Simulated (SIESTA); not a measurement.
## HgF2 under changes of volume

One of the cells (14.169 Å³/atom); the others are scaled copies at fixed shape and fractional positions:

```
Hg F
1.0
     0.00000    2.77000    2.77000
     2.77000    0.00000    2.77000
     2.77000    2.77000    0.00000
Hg F
1 2
Direct
  0.00000 0.00000 0.00000
  0.75000 0.75000 0.75000
  0.25000 0.25000 0.25000
```

```yaml
Program: SIESTA 5.4.2
Functional: LDA
Potentials_or_basis: PseudoDojo 0.4 standard (LDA files)
Basis: DZP (energy shift 0.003 Ry; two zetas on semicore shells)
Grid_cutoff: 800 Ry
Energy_shift: 0.003 Ry
k_mesh: 8 × 8 × 8
Occupations: fermi-dirac, width 0.05 eV
Spin: no spin polarisation
```

```csv
volume (Å³/atom),energy over the lowest point (meV/atom),pressure (GPa),gap on the mesh (eV)
13.319,0.00,1.4,1.09
13.603,0.01,-1.3,1.09
13.886,?,?,?
14.169,12.87,-5.8,1.09
14.453,24.97,-7.8,1.09
14.736,40.20,-9.4,1.08
15.019,58.14,-10.9,1.07
```

Q: What does the run at 13.886 Å³/atom give?

A: Energy over the lowest point 4.41 meV/atom; pressure -3.7 GPa; gap on the mesh 1.09 eV.

Worked out: A Birch-Murnaghan fit of order 3 (a polynomial in V^(-2/3)) to the other rows has its minimum at 13.46 Å³/atom with B0 = V·E''(V) = 128 GPa and B' = 4.6. It gives 4.45 meV/atom at 13.886 Å³/atom, against the run's 4.41, and -dE/dV = -3.7 GPa, against -3.7. 

Energies are extrapolated to zero smearing.

Caveats: short orbitals over semicore shells can move pressures by several GPa; the valence orbitals were made in a potential fitted to the semicore shell under them, which widens gaps by tenths of an eV or more; spin-orbit coupling is left out, which moves the levels of the heavy elements; the basis of atomic orbitals isn't converged, which shifts pressures, moduli and gaps.

A mesh can miss the band edges.

Time and hardware: 7 timed runs behind this (LDA single point; inputs of 3 atoms) took 18 to 20 s of wall time each (median 19 s), on one thread of Arm Neoverse V2. Launch command of the longest: `siesta < HgF2.fdf > HgF2.out 2>&1`. The hosts were shared with other jobs, which can slow a run.
